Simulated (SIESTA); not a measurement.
Ti2Sn under changes of volume

One of the cells (18.169 Å³/atom); the others are scaled copies at fixed shape and fractional positions:

```
CELL_PARAMETERS angstrom
4.68382 0.00000 0.00000
-2.34191 4.05630 0.00000
0.00000 0.00000 5.73775
ATOMIC_POSITIONS crystal
Sn 0.66667 0.33333 0.75000
Sn 0.33333 0.66667 0.25000
Ti 0.00000 0.00000 0.50000
Ti 0.00000 0.00000 0.00000
Ti 0.66667 0.33333 0.25000
Ti 0.33333 0.66667 0.75000
```

| Quantity | Value |
| --- | --- |
| Program | SIESTA 5.4.2 |
| Functional | PBEsol |
| Potentials or basis | PseudoDojo 0.4 standard (PBEsol files) |
| Basis | DZP (energy shift 0.003 Ry; two zetas on semicore shells) |
| Grid cutoff | 800 Ry |
| Energy shift | 0.003 Ry |
| k mesh | 7 × 7 × 5 |
| Occupations | fermi-dirac, width 0.05 eV |
| Spin | no spin polarisation |

```csv
volume (Å³/atom),energy over the lowest point (meV/atom),pressure (GPa),gap on the mesh (eV)
16.744,?,?,?
17.100,11.55,6.0,0.14
17.456,1.65,3.1,0.13
18.169,0.00,-2.0,0.12
18.525,7.06,-4.2,0.12
18.881,18.79,-6.2,0.12
```

Task: What does the run at 16.744 Å³/atom give?

Result: Energy over the lowest point 28.48 meV/atom; pressure 9.3 GPa; gap on the mesh 0.13 eV.

Worked out: A Birch-Murnaghan fit of order 3 (a polynomial in V^(-2/3)) to the other rows has its minimum at 17.86 Å³/atom with B0 = V·E''(V) = 125 GPa and B' = 4.0 at fixed shape and positions, which overstates the stiffness. It gives 28.33 meV/atom at 16.744 Å³/atom, against the run's 28.48, and -dE/dV = 9.2 GPa, against 9.3. A straight line through the other rows of the gap, of slope -0.2 eV per unit of ln V, extrapolates to 0.14 eV, against the run's 0.13.

Energies are extrapolated to zero smearing.

Caveats: spin-orbit coupling is left out, which moves the levels of the heavy elements; an odd mesh through Γ misses points on the zone boundary, where band edges often lie; the basis of atomic orbitals isn't converged, which shifts pressures, moduli and gaps.

Run times: 6 timed runs behind this (PBEsol single point; inputs of 6 atoms) took 4.3 to 5.4 min of wall time each (median 4.9 min), on one thread of Arm Neoverse V1. Launch command of the longest: `siesta < Ti2Sn.fdf > Ti2Sn.out 2>&1`. The hosts were shared with other jobs, which can slow a run.
